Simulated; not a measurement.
# Ti3WC4: further runs on a relaxed guess, part 3 of 4

This session takes a relaxed cell of Ti3WC4 and sets out to compute bands, density of states and charges, tighten the relaxation, compute its phonons and get its elastic tensor.

DFT PBE, scalar-relativistic, plane waves, PAW.

### 4 Zone-centre modes

Input file input.yaml:

```yaml
crystal:
  lattice:
    - [-2.1656881938, 2.1656881938, 4.3360625859]
    - [2.1656881938, -2.1656881938, 4.3360625859]
    - [2.1656881938, 2.1656881938, -4.3360625859]
  atoms:
    - { symbol: Ti, position: [0.75, 0.25, 0.5] }
    - { symbol: Ti, position: [0.25, 0.75, 0.5] }
    - { symbol: Ti, position: [0.0, 0.0, 0.0] }
    - { symbol: W, position: [0.5, 0.5, 0.0] }
    - { symbol: C, position: [0.5, 0.0, 0.5] }
    - { symbol: C, position: [0.0, 0.5, 0.5] }
    - { symbol: C, position: [0.2488976445, 0.2488976445, 0.0] }
    - { symbol: C, position: [0.7511023555, 0.7511023555, 0.0] }
basis:
  ecutwfc: 420
kpoints:
  mp_grid: { grid: [12, 12, 12] }
hamiltonian:
  xc: pbe
scf:
  occupations: { method: fermi_dirac, width: 0.15 }
output:
  eigenvalues: true
phonons:
  method: dfpt
  eigenvectors: true
```

On the command line:

```bash
$ dft run input.yaml --threads 1 --pin off --max-ram 2560MiB --backend cpu --events-out ev --progress --plain --runs-dir out
```

The program printed:

```text
Warning: RAYON_NUM_THREADS=1 ignored (pool sized by the plan → 1); use --threads N
band count auto-derived: 42 (N_el = 66.0; filled up to band 33; 41 by the electrons, moments and atoms)
zone centre: on kpoints.mp_grid the ground state, and the responses unless they are solved on pairs of k-points, stand on 280 of the mesh's 1728 k-points, reduced under 4 symmetry operations, with k and −k counted as one. Each operation leaves every solved displacement unchanged or reverses it
Engine: dft, x86_64-unknown-linux-gnu
Pseudopotentials: kind: paw
Pseudopotential: Ti, paw, valence charge 12, recommended cutoff 420 eV (normal), Ti.paw
Pseudopotential: W, paw, valence charge 14, recommended cutoff 420 eV (normal), W.paw
Pseudopotential: C, paw, valence charge 4, recommended cutoff 420 eV (normal), C.paw
Functional definition: PBE
  parameter kappa = 0.804
  parameter beta = 0.06672455060314922
  exchange = pbe_x(kappa = kappa, mu = beta*pi^2/3)
  correlation = pbe_c(beta = beta)
Crystal: 8 atoms, lattice volume = 81.348 Å³
Basis set: ecut = 420 eV, 1591 PW (Γ), exchange–correlation on 72×72×72 points (8 copies of the dense FFT grid, shifted against one another)
Bands: 42, of which v1, the nominal top of the filled ones, is band 33 counted from 1 (32 counted from 0)
Symmetry: 16 space group operations
k-points: 280 of 1728 (irreducible under 4 space group operations, time reversal used)
Non-local potential: Ti, projectors of the file, l = 0: 3, l = 1: 2, l = 2: 3, l = 3: 1
Non-local potential: W, projectors of the file, l = 0: 3, l = 1: 2, l = 2: 2, l = 3: 1
Non-local potential: C, projectors of the file, l = 0: 2, l = 1: 2, l = 2: 1
PAW form: soft (Blöchl's): semilocal exchange-correlation on the pseudo side does not see the compensation charge
PAW one-centre angular grid: Ti, 590 points (default); XC on 64 Gauss nodes
PAW one-centre angular grid: W, 590 points (default); XC on 64 Gauss nodes
PAW one-centre angular grid: C, 110 points (default); XC on 64 Gauss nodes
Initial density: superposition of atomic densities (neutral atoms: chi_scale 0, normalization atom), corrected by the library's trained network
Initial wavefunctions: pseudopotential atomic-orbital guess
Functional: x = pbe(κ = 0.804, μ = 0.2195149727645171), c = pbe(β = 0.06672455060314922)
SCF iter   1: F=—  HF=-18893.123649 eV  |F-HF|=—  |Δ(HF+E_count)|=         —  Δρ=4.47e-3  dr2=3.23e-2  ethr=1.77e-3  ⟨swp⟩=4.0  Hψ=43821  notcnv=0
preconditioner: auto → Kerker (q_TF=auto, 2.635 Å⁻¹)  [metal: Δε(μ)=0.003 eV  Ē_g=7.318 eV  σ=0.150 eV  W_gap=0.00  n_scr=30 (ndim 8)  ℏωp=24.0 eV  f_vac=0.000  D(μ)=2.47/eV (n_scr^D=14)]
SCF iter   2: F=—  HF=-18893.119908 eV  |F-HF|=—  |Δ(HF+E_count)|=   3.74e-3  Δρ=2.39e-3  dr2=1.01e-2  ethr=4.90e-5  ⟨swp⟩=1.0  Hψ=14006  notcnv=0
SCF iter   3: F=—  HF=-18893.118307 eV  |F-HF|=—  |Δ(HF+E_count)|=   1.60e-3  Δρ=4.25e-4  dr2=2.51e-4  ethr=1.53e-5  ⟨swp⟩=2.1  Hψ=14422  notcnv=0
SCF iter   4: F=—  HF=-18893.118256 eV  |F-HF|=—  |Δ(HF+E_count)|=   5.14e-5  Δρ=1.42e-4  dr2=1.66e-5  ethr=3.81e-7  ⟨swp⟩=2.0  Hψ=15482  notcnv=0
SCF iter   5: F=—  HF=-18893.118255 eV  |F-HF|=—  |Δ(HF+E_count)|=   1.16e-6  Δρ=3.19e-5  dr2=6.31e-7  ethr=2.51e-8  ⟨swp⟩=2.3  Hψ=18032  notcnv=0
SCF iter   6: F=—  HF=-18893.118254 eV  |F-HF|=—  |Δ(HF+E_count)|=   1.23e-6  Δρ=7.35e-6  dr2=4.55e-8  ethr=9.56e-10  ⟨swp⟩=2.1  Hψ=16684  notcnv=0
SCF iter   7: F=—  HF=-18893.118254 eV  |F-HF|=—  |Δ(HF+E_count)|=   3.07e-9  Δρ=1.63e-6  dr2=1.43e-9  ethr=6.90e-11  ⟨swp⟩=2.1  Hψ=14485  notcnv=0
SCF iter   8: F=—  HF=-18893.118254 eV  |F-HF|=—  |Δ(HF+E_count)|=  1.56e-10  Δρ=3.27e-7  dr2=7.15e-11  ethr=2.16e-12  ⟨swp⟩=2.0  Hψ=20935  notcnv=0
SCF iter   9: F=-18893.118254 eV  HF=-18893.118254 eV  |F-HF|=0.00e0  |Δ(HF+E_count)|=  1.09e-11  Δρ=6.81e-8  dr2=2.59e-12  ethr=1.00e-12  ⟨swp⟩=6.5  Hψ=49019  notcnv=0
the search or the solves at the SCF's close seem to have found levels that the self-consistency loop had missed (the run counts 1). By its estimate they hold under 1e-12 electrons; where the run keeps them, the occupations were computed again with them
SCF 1 converged in 9 iterations: F = -18893.118254 eV  dr2 = 2.59e-12
DFPT response loops at Γ: preconditioner auto → Kerker (q_TF=auto, 2.635 Å⁻¹) (partly filled bands, converged f_vac=0.000); β = 1.00, the filter's whole step (`scf.mixing.beta` (0.50) is not read by the response loops under this deck's `scf.mixing.preconditioner`; to damp them name `kerker` or `kerker_dos`, under which they read `scf.mixing.beta`, and type it under 1.00, their step now; both keys bind the ground state too); Broyden in place of MSR1
the response loops of the zone centre start from zero, take more passes and end by a threshold: the memory limit or budget leaves too little room for the subspace of the ground state's own states beside the solves, or none could be made (phonons.method)
```

Wall time 56 min (1 thread of AMD EPYC (Zen 3), shared host).

The run hit its time limit, so its numbers aren't used.

(Continued in part 4 of 4.)
